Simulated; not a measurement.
Wanted: the native input for a run.

| Quantity | Value |
| --- | --- |
| Task | single point |
| Functional | PBEsol |
| Potentials or basis | built-in PAW |
| Cutoff | 420 eV (not typed: the program's choice for these potentials) |
| k mesh | 9 × 9 × 5 |
| Occupations | fermi-dirac, width 0.05 eV |
| Spin | collinear spin, ferromagnetic start |
| Starting moments | [3.0, 1.0, 0.0, 0.0] μB |

TiCrP2:

```
Cr Ti P
1.0
     3.45323    0.00000    0.00000
    -1.72662    2.99059    0.00000
     0.00000    0.00000    5.74769
Cr Ti P
1 1 2
Direct
  0.00000 0.00000 0.50000
  0.00000 0.00000 0.00000
  0.66667 0.33333 0.73385
  0.33333 0.66667 0.26615
```

The cell comes from a database or a generator and needn't be the stable form of this composition.

One way to write it, as run:

input.yaml

```yaml
crystal:
  lattice:
    - [3.4532345463, 0.0, 0.0]
    - [-1.7266172731, 2.9905888423, 0.0]
    - [0.0, 0.0, 5.74769]
  atoms:
    - { symbol: Cr, position: [0.0, 0.0, 0.5], spin: 3.0 }
    - { symbol: Ti, position: [0.0, 0.0, 0.0], spin: 1.0 }
    - { symbol: P, position: [0.6666666667, 0.3333333333, 0.733854] }
    - { symbol: P, position: [0.3333333333, 0.6666666667, 0.266146] }
hamiltonian:
  xc: pbesol
  pseudopotentials: { kind: paw }
magnetization:
  spin_polarized: true
kpoints:
  mp_grid: { grid: [9, 9, 5] }
scf:
  occupations: { method: fermi_dirac, width: 0.05 }
output:
  forces: true
  stress: true
  eigenvalues: true
```

Potentials or basis: built-in PAW.

Launch:

```console
$ dft run input.yaml --threads 2 --pin off --max-ram 5632MiB --backend cpu --events-out ev --progress --plain --runs-dir out
```

It gave:

```json
{
 "Pressure": "-4.8 GPa",
 "Largest force": "0.078 eV/Å",
 "Band gap on the k mesh": "none (metal or under the smearing width)",
 "Net moment": "2.36 μB per cell",
 "Absolute moment": "2.66 μB per cell",
 "Site moments": "Cr +2.04; Ti +0.14; P -0.05 μB"
}
```

Caveat: a cell with one magnetic atom can't hold antiferromagnetic order, which such compounds often take; the PAW data sets come from PBE, with cores solved anew for the run's functional, which leaves a small shift of forces and pressure.

It took 5.9 s on 2 threads of Arm Neoverse V2, with other jobs on the host, peak memory 0.45 GiB.
